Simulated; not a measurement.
# Ta2CN: a trial structure relaxed, part 2 of 3

Aim: relax Ta2CN from this start, CsAgCl2 type (Cmcm, No. 63), and see where it ends.

DFT PBE, scalar-relativistic, plane waves, PAW.

**3. Rough relaxation on the coarse mesh (candidate A)**


input.yaml

```yaml
crystal:
  lattice:
    - [1.5873344756, -6.9679976672, 0.0]
    - [1.5873344756, 6.9679976672, 0.0]
    - [0.0, 0.0, 4.1265760444]
  atoms:
    - { symbol: Ta, position: [0.7801, 0.2199, 0.25] }
    - { symbol: Ta, position: [0.2199, 0.7801, 0.75] }
    - { symbol: Ta, position: [0.0705, 0.9295, 0.25] }
    - { symbol: Ta, position: [0.9295, 0.0705, 0.75] }
    - { symbol: C, position: [0.417, 0.583, 0.25] }
    - { symbol: C, position: [0.583, 0.417, 0.75] }
    - { symbol: "N", position: [0.1999, 0.8001, 0.25] }
    - { symbol: "N", position: [0.8001, 0.1999, 0.75] }
basis:
  ecutwfc: 420
kpoints:
  mp_grid: { grid: [6, 6, 4] }
hamiltonian:
  xc: pbe
scf:
  occupations: { method: gaussian, width: 0.1 }
  lower_state_search: "off"
output:
  forces: true
  stress: true
  eigenvalues: true
relax:
  adjacent_minimum: "off"
  f_tol: 0.04
  max_steps: 70
  cell: { stress_tol: 0.4 }
```

Launch:

```
$ dft run input.yaml --threads 1 --pin off --max-ram 2560MiB --backend cpu --events-out ev --progress --plain --runs-dir out
```

The program printed:

```text
Warning: RAYON_NUM_THREADS=1 ignored (pool sized by the plan → 1); use --threads N
basis.fft_grid_basis auto: the FFT boxes are laid along the combinations [[1, 1, 0], [0, 1, 0], [0, 0, 1]] of the cell's own vectors, 3.175, 7.147 and 4.127 Å long. The dense box has 24×48×30 points. Along the cell's own vectors, as sized, it would have 48×48×30, 2.00 times as many. Of the 8 symmetry operations that the crystal satisfies within crystal.symmetry.tolerance (time reversal apart; of a slab, those that keep its plane) the dense box along the cell's own vectors carries 8, and the one as laid loses 4 of those. basis.fft_grid_basis: typed keeps the cell's own vectors: state it where this run's energies or levels are differenced outside the engine with another run's, or held beside a run that keeps those vectors.
Engine: dft, aarch64-unknown-linux-gnu
Pseudopotentials: kind: paw
Pseudopotential: Ta, paw, valence charge 13, recommended cutoff 420 eV (normal), Ta.paw
Pseudopotential: C, paw, valence charge 4, recommended cutoff 420 eV (normal), C.paw
Pseudopotential: N, paw, valence charge 5, recommended cutoff 420 eV (normal), N.paw
Functional definition: PBE
  parameter kappa = 0.804
  parameter beta = 0.06672455060314922
  exchange = pbe_x(kappa = kappa, mu = beta*pi^2/3)
  correlation = pbe_c(beta = beta)
Crystal: 8 atoms, lattice volume = 91.284 Å³
Basis set: ecut = 420 eV, 1783 PW (Γ), FFT grids on a1+a2, a2, a3, exchange–correlation on 48×96×60 points (8 copies of the dense FFT grid, shifted against one another)
Bands: 43, of which v1, the nominal top of the filled ones, is band 35 counted from 1 (34 counted from 0)
Symmetry: 8 space group operations
Space group: Cmcm (ITA 63), of the structure as read, at distance tolerance 4.5e-5 Å
k-points: 39 of 144
Non-local potential: Ta, projectors of the file, l = 0: 3, l = 1: 2, l = 2: 2, l = 3: 1
Non-local potential: C, projectors of the file, l = 0: 2, l = 1: 2, l = 2: 1
Non-local potential: N, projectors of the file, l = 0: 2, l = 1: 2, l = 2: 1
PAW form: soft (Blöchl's): semilocal exchange-correlation on the pseudo side does not see the compensation charge
PAW one-centre angular grid: Ta, 590 points (default); XC on 64 Gauss nodes
PAW one-centre angular grid: C, 110 points (default); XC on 64 Gauss nodes
PAW one-centre angular grid: N, 110 points (default); XC on 64 Gauss nodes
Initial density: superposition of atomic densities (neutral atoms: chi_scale 0, normalization atom), corrected by the library's trained network
Initial wavefunctions: pseudopotential atomic-orbital guess
Functional: x = pbe(κ = 0.804, μ = 0.2195149727645171), c = pbe(β = 0.06672455060314922)
SCF iter   1: F=—  HF=-40995.889590 eV  |F-HF|=—  |Δ(HF+E_count)|=         —  Δρ=1.17e-2  dr2=5.32e-1  ethr=1.77e-3  ⟨swp⟩=6.1  Hψ=6820  notcnv=0
preconditioner: auto → Kerker (q_TF=auto, 2.610 Å⁻¹)  [metal: Δε(μ)=0.014 eV  Ē_g=8.615 eV  σ=0.100 eV  W_gap=0.08  n_scr=30 (ndim 8)  ℏωp=24.0 eV  f_vac=0.000  D(μ)=5.86/eV (n_scr^D=62)]
SCF iter   2: F=—  HF=-40995.847298 eV  |F-HF|=—  |Δ(HF+E_count)|=   4.23e-2  Δρ=5.65e-3  dr2=7.79e-2  ethr=7.59e-4  ⟨swp⟩=1.1  Hψ=1994  notcnv=0  defer=2
SCF iter   3: F=—  HF=-40995.839702 eV  |F-HF|=—  |Δ(HF+E_count)|=   7.60e-3  Δρ=2.16e-3  dr2=8.12e-3  ethr=1.11e-4  ⟨swp⟩=1.9  Hψ=1704  notcnv=0  defer=2
SCF iter   4: F=—  HF=-40995.838679 eV  |F-HF|=—  |Δ(HF+E_count)|=   1.02e-3  Δρ=7.17e-4  dr2=8.35e-4  ethr=1.16e-5  ⟨swp⟩=2.0  Hψ=2046  notcnv=0  defer=2
SCF iter   5: F=—  HF=-40995.838529 eV  |F-HF|=—  |Δ(HF+E_count)|=   1.50e-4  Δρ=2.52e-4  dr2=5.49e-5  ethr=1.19e-6  ⟨swp⟩=2.0  Hψ=2232  notcnv=0  defer=2
SCF iter   6: F=—  HF=-40995.838390 eV  |F-HF|=—  |Δ(HF+E_count)|=   1.39e-4  Δρ=3.83e-5  dr2=2.49e-6  ethr=7.85e-8  ⟨swp⟩=2.5  Hψ=2575  notcnv=0  defer=24
SCF iter   7: F=—  HF=-40995.838390 eV  |F-HF|=—  |Δ(HF+E_count)|=  4.58e-10  Δρ=1.62e-5  dr2=2.28e-7  ethr=3.56e-9  ⟨swp⟩=2.0  Hψ=2350  notcnv=0  defer=28
SCF iter   8: F=-40995.838390 eV  HF=-40995.838390 eV  |F-HF|=7.27e-9  |Δ(HF+E_count)|=   3.65e-8  Δρ=4.33e-6  dr2=1.62e-8  ethr=1.43e-10  ⟨swp⟩=10.8  Hψ=6829  notcnv=0
SCF 1 converged in 8 iterations: F = -40995.838390 eV  dr2 = 1.62e-8
relax step   1: F+E_penalty+E_count = -40995.83838989 eV  Δ(F+E_penalty+E_count) = +0.000e0 eV  max|allowed force component| = 8.115e0 eV/Å  Δτ_max = 0.0000 Å  P = +31.486 GPa  Ω = 91.284 Å³  (8 SCF iters, dr2 threshold 1.00e-7 eV, accepted)
Crystal: 8 atoms, lattice volume = 93.545 Å³
Basis set: ecut = 420 eV, 1813 PW (Γ), FFT grids on a1+a2, a2, a3, exchange–correlation on 48×96×60 points (8 copies of the dense FFT grid, shifted against one another)
Initial density: handed on by an earlier stage of this run
Initial wavefunctions: those handed on with the density
SCF iter   1: F=—  HF=-41000.699700 eV  |F-HF|=—  |Δ(HF+E_count)|=         —  Δρ=4.55e-2  dr2=7.05e0  ethr=3.10e-3  ⟨swp⟩=9.7  Hψ=8187  notcnv=0
preconditioner: auto → Kerker (q_TF=auto, 2.600 Å⁻¹)  [metal: Δε(μ)=0.024 eV  Ē_g=8.277 eV  σ=0.100 eV  W_gap=0.14  n_scr=30 (ndim 8)  ℏωp=23.7 eV  f_vac=0.000  D(μ)=2.66/eV (n_scr^D=14)]
SCF iter   2: F=—  HF=-41000.065545 eV  |F-HF|=—  |Δ(HF+E_count)|=   6.34e-1  Δρ=1.66e-2  dr2=1.04e0  ethr=3.10e-3  ⟨swp⟩=3.1  Hψ=2767  notcnv=0  defer=65
SCF iter   3: F=—  HF=-40999.963771 eV  |F-HF|=—  |Δ(HF+E_count)|=   1.02e-1  Δρ=5.51e-3  dr2=5.66e-2  ethr=1.48e-3  ⟨swp⟩=2.6  Hψ=2027  notcnv=0  defer=66
SCF iter   4: F=—  HF=-40999.953207 eV  |F-HF|=—  |Δ(HF+E_count)|=   1.06e-2  Δρ=2.31e-3  dr2=1.05e-2  ethr=8.08e-5  ⟨swp⟩=2.1  Hψ=2549  notcnv=0  defer=62
SCF iter   5: F=—  HF=-40999.951025 eV  |F-HF|=—  |Δ(HF+E_count)|=   2.18e-3  Δρ=6.94e-4  dr2=7.30e-4  ethr=1.50e-5  ⟨swp⟩=2.0  Hψ=2245  notcnv=0  defer=62
SCF iter   6: F=—  HF=-40999.950779 eV  |F-HF|=—  |Δ(HF+E_count)|=   2.46e-4  Δρ=2.19e-4  dr2=4.56e-5  ethr=1.04e-6  ⟨swp⟩=2.0  Hψ=2031  notcnv=0  defer=62
SCF iter   7: F=—  HF=-40999.950774 eV  |F-HF|=—  |Δ(HF+E_count)|=   4.57e-6  Δρ=7.39e-5  dr2=7.28e-6  ethr=6.51e-8  ⟨swp⟩=2.0  Hψ=2284  notcnv=0  defer=62
SCF iter   8: F=-40999.950773 eV  HF=-40999.950774 eV  |F-HF|=2.96e-7  |Δ(HF+E_count)|=   6.46e-7  Δρ=2.08e-5  dr2=5.69e-7  ethr=1.14e-9  ⟨swp⟩=11.8  Hψ=8606  notcnv=0
the search or the solves at the SCF's close seem to have found levels that the self-consistency loop had missed (the run counts 1). By its estimate they hold under 1e-12 electrons; where the run keeps them, the occupations were computed again with them
SCF 2 converged in 8 iterations: F = -40999.950773 eV  dr2 = 5.69e-7
relax step   2: F+E_penalty+E_count = -40999.95077337 eV  Δ(F+E_penalty+E_count) = -4.112e0 eV  max|allowed force component| = 3.629e0 eV/Å  Δτ_max = 0.1948 Å  P = +5.651 GPa  Ω = 93.545 Å³  energy of the carried Pulay correction = -4.990e-3 eV  (8 SCF iters, dr2 threshold 8.00e-7 eV, accepted)
Crystal: 8 atoms, lattice volume = 90.689 Å³
Basis set: ecut = 420 eV, 1753 PW (Γ), FFT grids on a1+a2, a2, a3, exchange–correlation on 48×96×60 points (8 copies of the dense FFT grid, shifted against one another)
SCF iter   1: F=—  HF=-41001.836666 eV  |F-HF|=—  |Δ(HF+E_count)|=         —  Δρ=3.17e-2  dr2=3.18e0  ethr=3.10e-3  ⟨swp⟩=9.8  Hψ=8141  notcnv=0  defer=1
preconditioner: auto → Kerker (q_TF=auto, 2.613 Å⁻¹)  [metal: Δε(μ)=0.016 eV  Ē_g=8.385 eV  σ=0.100 eV  W_gap=0.09  n_scr=30 (ndim 8)  ℏωp=24.0 eV  f_vac=0.000  D(μ)=2.77/eV (n_scr^D=18)]
SCF iter   2: F=—  HF=-41001.546342 eV  |F-HF|=—  |Δ(HF+E_count)|=   2.90e-1  Δρ=1.35e-2  dr2=6.27e-1  ethr=3.10e-3  ⟨swp⟩=2.3  Hψ=2170  notcnv=0  defer=55
SCF iter   3: F=—  HF=-41001.474908 eV  |F-HF|=—  |Δ(HF+E_count)|=   7.14e-2  Δρ=4.14e-3  dr2=4.34e-2  ethr=8.96e-4  ⟨swp⟩=2.6  Hψ=1970  notcnv=0  defer=82
SCF iter   4: F=—  HF=-41001.467973 eV  |F-HF|=—  |Δ(HF+E_count)|=   6.94e-3  Δρ=2.11e-3  dr2=5.56e-3  ethr=6.20e-5  ⟨swp⟩=2.2  Hψ=2442  notcnv=0  defer=76
SCF iter   5: F=—  HF=-41001.466703 eV  |F-HF|=—  |Δ(HF+E_count)|=   1.27e-3  Δρ=6.51e-4  dr2=4.38e-4  ethr=7.94e-6  ⟨swp⟩=2.0  Hψ=2409  notcnv=0  defer=75
SCF iter   6: F=—  HF=-41001.466342 eV  |F-HF|=—  |Δ(HF+E_count)|=   3.61e-4  Δρ=1.94e-4  dr2=4.82e-5  ethr=6.25e-7  ⟨swp⟩=2.1  Hψ=2123  notcnv=0  defer=75
SCF iter   7: F=—  HF=-41001.466337 eV  |F-HF|=—  |Δ(HF+E_count)|=   5.18e-6  Δρ=6.41e-5  dr2=4.61e-6  ethr=6.89e-8  ⟨swp⟩=2.0  Hψ=2267  notcnv=0  defer=75
SCF iter   8: F=-41001.466337 eV  HF=-41001.466337 eV  |F-HF|=1.35e-7  |Δ(HF+E_count)|=   6.56e-8  Δρ=1.70e-5  dr2=2.72e-7  ethr=1.14e-9  ⟨swp⟩=13.4  Hψ=8166  notcnv=0
SCF 3 converged in 8 iterations: F = -41001.466337 eV  dr2 = 2.72e-7
relax step   3: F+E_penalty+E_count = -41001.46633694 eV  Δ(F+E_penalty+E_count) = -1.516e0 eV  max|allowed force component| = 1.305e0 eV/Å  Δτ_max = 0.1825 Å  P = +7.552 GPa  Ω = 90.689 Å³  energy of the carried Pulay correction = +1.335e-3 eV  (8 SCF iters, dr2 threshold 8.00e-7 eV, accepted)
[... 13 lines left out ...]
relax step   4: F+E_penalty+E_count = -41001.49542184 eV  Δ(F+E_penalty+E_count) = -2.908e-2 eV  max|allowed force component| = 1.377e0 eV/Å  Δτ_max = 0.1420 Å  P = -4.587 GPa  Ω = 93.489 Å³  energy of the carried Pulay correction = -4.866e-3 eV  (7 SCF iters, dr2 threshold 8.00e-7 eV, accepted)
[... 13 lines left out ...]
relax step   5: F+E_penalty+E_count = -41001.67619298 eV  Δ(F+E_penalty+E_count) = -1.808e-1 eV  max|allowed force component| = 1.668e-1 eV/Å  Δτ_max = 0.0705 Å  P = -0.571 GPa  Ω = 92.365 Å³  energy of the carried Pulay correction = -2.400e-3 eV  (7 SCF iters, dr2 threshold 8.00e-7 eV, accepted)
[... 9 lines left out ...]
relax step   6: F+E_penalty+E_count = -41001.68045901 eV  Δ(F+E_penalty+E_count) = -4.266e-3 eV  max|allowed force component| = 6.776e-2 eV/Å  Δτ_max = 0.0076 Å  P = -0.028 GPa  Ω = 92.131 Å³  energy of the carried Pulay correction = -1.883e-3 eV  (5 SCF iters, dr2 threshold 8.00e-7 eV, accepted)
[... 9 lines left out ...]
relax step   7: F+E_penalty+E_count = -41001.68075488 eV  Δ(F+E_penalty+E_count) = -2.959e-4 eV  max|allowed force component| = 1.863e-2 eV/Å  Δτ_max = 0.0027 Å  P = +0.005 GPa  Ω = 92.108 Å³  energy of the carried Pulay correction = -1.833e-3 eV  (5 SCF iters, dr2 threshold 2.87e-7 eV, accepted)
[... 10 lines left out ...]
relax step   8: F+E_penalty+E_count = -41001.69155607 eV  Δ(F+E_penalty+E_count) = -1.080e-2 eV  max|allowed force component| = 1.916e-2 eV/Å  Δτ_max = 0.0000 Å  P = +0.143 GPa  Ω = 92.108 Å³  stress off target by 4.83e-1 GPa  SCF on the basis re-selected at this cell (its energy is not comparable with the rows above)  (5 SCF iters)
[... 10 lines left out ...]
relax step   9: F+E_penalty+E_count = -41001.69190927 eV  Δ(F+E_penalty+E_count) = -3.532e-4 eV  max|allowed force component| = 2.039e-2 eV/Å  Δτ_max = 0.0016 Å  P = -0.093 GPa  Ω = 92.135 Å³  energy of the carried Pulay correction = -5.165e-5 eV  (5 SCF iters, dr2 threshold 5.82e-7 eV, accepted)
iter 1 solved again at ethr=5.23e-8 eV; its pass at ethr=3.10e-3 eV (dr2=3.66e-5 eV) is discarded
SCF iter   1: F=—  HF=-41001.692208 eV  |F-HF|=—  |Δ(HF+E_count)|=         —  Δρ=2.74e-5  dr2=2.69e-7  ethr=5.23e-8  ⟨swp⟩=3.4  Hψ=11262  notcnv=0
preconditioner: auto → Kerker (q_TF=auto, 2.606 Å⁻¹)  [metal: Δε(μ)=0.024 eV  Ē_g=8.219 eV  σ=0.100 eV  W_gap=0.14  n_scr=24 (ndim 8)  ℏωp=23.8 eV  f_vac=0.000  D(μ)=3.72/eV (n_scr^D=32)]
SCF iter   2: F=—  HF=-41001.691942 eV  |F-HF|=—  |Δ(HF+E_count)|=   2.67e-4  Δρ=1.54e-5  dr2=1.03e-7  ethr=3.85e-10  ⟨swp⟩=2.5  Hψ=3092  notcnv=0
SCF iter   3: F=—  HF=-41001.691942 eV  |F-HF|=—  |Δ(HF+E_count)|=   2.52e-7  Δρ=6.14e-6  dr2=4.47e-8  ethr=1.46e-10  ⟨swp⟩=2.0  Hψ=2147  notcnv=0
SCF iter   4: F=—  HF=-41001.691942 eV  |F-HF|=—  |Δ(HF+E_count)|=   1.93e-8  Δρ=2.44e-6  dr2=5.53e-9  ethr=6.38e-11  ⟨swp⟩=2.4  Hψ=2309  notcnv=0
SCF iter   5: F=-41001.691942 eV  HF=-41001.691942 eV  |F-HF|=1.16e-10  |Δ(HF+E_count)|=   1.88e-9  Δρ=1.28e-6  dr2=1.03e-9  ethr=7.31e-12  ⟨swp⟩=5.5  Hψ=5834  notcnv=0
SCF 10 converged in 5 iterations: F = -41001.691942 eV  dr2 = 1.03e-9
relax step  10: F+E_penalty+E_count = -41001.69194194 eV  Δ(F+E_penalty+E_count) = -3.267e-5 eV  max|allowed force component| = 2.030e-2 eV/Å  Δτ_max = 0.0000 Å  P = -0.093 GPa  Ω = 92.135 Å³  stress off target by 3.62e-1 GPa  SCF on the basis re-selected at this cell (its energy is not comparable with the rows above)  (5 SCF iters)
basis re-selected at this cell: Δ(F+E_penalty+E_count) = -3.267e-5 eV, ΔP = -0.000 GPa vs the last step (what re-selecting the basis moved, of the pressure what is left beyond the Pulay correction that the steps carried, after the strain that the cell walked since its last selection, with what the two solves' SCF thresholds leave and, on support functions, any second-order correction that the steps lacked; it is no measure of the basis error at this ecutwfc). This SCF's stress stands 3.62e-1 GPa from its target on what of the cell is left free (relax.cell.stress_tol is 4.00e-1 GPa) and its largest allowed force component is 2.03e-2 eV/Å (relax.f_tol is 4.00e-2 eV/Å): within both
SCF converged after 5 iterations
Free energy (F): -41001.691942 eV
Harris-Foulkes:  -41001.691942 eV  (|F-HF|=1.16e-10)
Internal energy: -41001.673336 eV  (E = F + TS)
E sigma→0 (E₀):  -41001.682639 eV
Entropy (-TS):   -0.018606 eV (-2.326 meV/atom)
Fermi energy:    19.001595 eV
--- Per-component energies (eV) ---
  E_band       = -304.070182
  E_kinetic    = 1905.992939
  E_local      = -2559.217146  (includes V_loc(G=0)·N_el)
  E_nonlocal   = 202.654560
  E_hartree    = 871.249453
  E_xc         = -1092.677577
  E_vxc        = -1091.713853  (∫ρ·V_xc dr)
  E_paw        = -34039.848118  (= ΣΔE_a)
  E_vpaw       = -504.286581  (= ΣTr[D̂ρ^β])
  E_aug_tail   = 0.000881  (compensation charges beyond the density's cutoff)
  E_ewald      = -6289.828330
  E_smearing   = -0.018606  (= −TS)
  E_closure    = 0.000000  (closes the sum)
  Σ components = -41001.691942   (vs F -41001.691942, Δ=0.00e0)
--- Forces (eV/Å), atoms counted from 1 ---
  atom   1  Ta     0.00000000     0.01618466     0.00000000
  atom   2  Ta     0.00000000    -0.01618466     0.00000000
  atom   3  Ta     0.00000000    -0.00809879     0.00000000
  atom   4  Ta     0.00000000     0.00809879     0.00000000
  atom   5  C      0.00000000    -0.00598849     0.00000000
  atom   6  C      0.00000000     0.00598849     0.00000000
  atom   7  N      0.00000000     0.02029850     0.00000000
  atom   8  N      0.00000000    -0.02029850     0.00000000
  max |Σ_I F_I| component: 0.00e0 eV/Å
--- Stress (GPa, compression-positive) ---
        0.020462       0.000000       0.000000
        0.000000       0.063318       0.000000
        0.000000       0.000000      -0.361857
  P = ⅓ Tr σ = -0.0927 GPa (-0.927 kbar)
--- Band table (eV; the first three rows and the last of 39) ---
  k-point 0: bands = ["-50.0160", "-49.9857", "-49.2448", "-49.1228", "-16.9302", "-16.6273", "-16.6196", "-16.4697", "-16.3226", "-16.2221", "-16.2036", "-16.0605", "-15.6137", "-15.5864", "-15.4228", "-15.3056", "1.8784", "2.8627", "6.2964", "7.5690", "11.6495", "12.0026", "12.9114", "14.3203", "14.4676", "14.7937", "14.9242", "15.3707", "15.5109", "15.8683", "16.5676", "16.8849", "16.8932", "17.1399", "17.1610", "18.9418", "19.2289", "19.3899", "19.5762", "21.1014", "21.6956", "21.8483", "21.9083"]
  k-point 1: bands = ["-50.0112", "-49.9898", "-49.2273", "-49.1411", "-16.9243", "-16.8065", "-16.5614", "-16.5196", "-16.3066", "-16.2353", "-16.1237", "-16.0631", "-15.5632", "-15.5309", "-15.4473", "-15.3254", "2.3567", "3.1363", "6.7272", "7.6780", "10.9198", "11.4021", "12.5172", "13.1973", "13.6388", "14.2827", "14.6225", "14.9580", "15.5510", "15.5708", "16.4508", "16.6580", "16.7947", "16.8309", "17.5059", "18.6954", "19.2970", "20.4899", "20.5412", "21.7201", "22.2793", "22.3167", "22.3644"]
  k-point 2: bands = ["-50.0001", "-50.0001", "-49.1847", "-49.1847", "-16.9392", "-16.9392", "-16.4778", "-16.4778", "-16.2696", "-16.2696", "-16.1440", "-16.1440", "-15.5059", "-15.5059", "-15.3788", "-15.3788", "3.1747", "3.1747", "7.5598", "7.5598", "10.3097", "10.3097", "12.1458", "12.1458", "13.3732", "13.3732", "14.5478", "14.5478", "15.5022", "15.5022", "16.2137", "16.2137", "17.3148", "17.3148", "17.8400", "17.8400", "20.7866", "20.7866", "21.6732", "21.6732", "22.6902", "22.6902", "22.8851"]
  k-point 38: bands = ["-50.0001", "-50.0001", "-49.1846", "-49.1846", "-16.8992", "-16.8992", "-16.5645", "-16.5645", "-16.2696", "-16.2696", "-16.0929", "-16.0929", "-15.5059", "-15.5059", "-15.3835", "-15.3835", "3.2427", "3.2427", "7.2040", "7.2040", "11.1004", "11.1004", "12.0798", "12.0798", "12.7770", "12.7770", "14.3359", "14.3359", "15.8507", "15.8507", "16.6252", "16.6252", "16.7585", "16.7585", "18.2132", "18.2132", "20.8211", "20.8211", "21.4657", "21.4657", "22.0616", "22.0616", "22.4256"]
--- Relaxed structure (8 steps of the walk, 8 accepted, 2 SCFs on fresh bases) ---
  F+E_penalty+E_count = -41001.69194194 eV   max|allowed force component| = 2.030e-2 eV/Å   (the final SCF, on the basis selected at the relaxed cell)
  cell:  # Å, volume = 92.1348 Å³
    - [1.483054605740181, -7.2417532163747635, 0.0]
    - [1.483054605740181, 7.2417532163747635, 0.0]
    - [0.0, 0.0, 4.289365322076691]
  atoms:
    - { symbol: Ta, position: [0.8119402519290542, 0.18805974807094578, 0.25] }
    - { symbol: Ta, position: [0.18805974807094578, 0.8119402519290542, 0.75] }
    - { symbol: Ta, position: [0.05434413220726014, 0.9456558677927398, 0.25] }
    - { symbol: Ta, position: [0.9456558677927398, 0.05434413220726014, 0.75] }
    - { symbol: C, position: [0.43229047031506573, 0.5677095296849343, 0.25] }
    - { symbol: C, position: [0.5677095296849343, 0.43229047031506573, 0.75] }
    - { symbol: N, position: [0.20118171496616927, 0.7988182850338308, 0.25] }
    - { symbol: N, position: [0.7988182850338308, 0.20118171496616927, 0.75] }
```

It took 79 s on 1 thread of Arm Neoverse V2, shared host; peak memory 0.43 GiB.

Step by step:

| step | E - E(step 1) (eV/cell) | largest force component (eV/Å) | pressure (GPa) | volume (Å³) |
| --- | --- | --- | --- | --- |
| 1 | 0.0000 | 8.1147 | 31.49 | 91.28 |
| 2 | -4.1124 | 3.6287 | 5.65 | 93.55 |
| 3 | -5.6279 | 1.3052 | 7.55 | 90.69 |
| 4 | -5.6570 | 1.3768 | -4.59 | 93.49 |
| 5 | -5.8378 | 0.1668 | -0.57 | 92.36 |
| 6 | -5.8421 | 0.0678 | -0.03 | 92.13 |
| 7 | -5.8424 | 0.0186 | 0.00 | 92.11 |
| 8 | -5.8532 | 0.0192 | 0.14 | 92.11 |
| 9 | -5.8535 | 0.0204 | -0.09 | 92.13 |
| 10 | -5.8536 | 0.0203 | -0.09 | 92.13 |

Step 1 is the start. Steps 8, 10 each repeat the geometry before them on a plane-wave basis chosen anew, so the energy can jump there without any move.

Lengths and angles in the start's conventional setting:

|  | before | after | change |
| --- | --- | --- | --- |
| a (Å) | 3.175 | 2.966 | -6.6 % |
| b (Å) | 13.936 | 14.484 | +3.9 % |
| c (Å) | 4.127 | 4.289 | +3.9 % |
| volume (Å³/atom) | 11.41 | 11.52 | +0.9 % |
| shortest distance (Å) | 1.803 | 2.127 | +17.9 % |
| space group (0.01 Å) | Cmcm | Cmcm | same |

Forces and stress were held to the start's 8 operations: a distortion of lower symmetry was not tested.

[end of part 2 of 3]
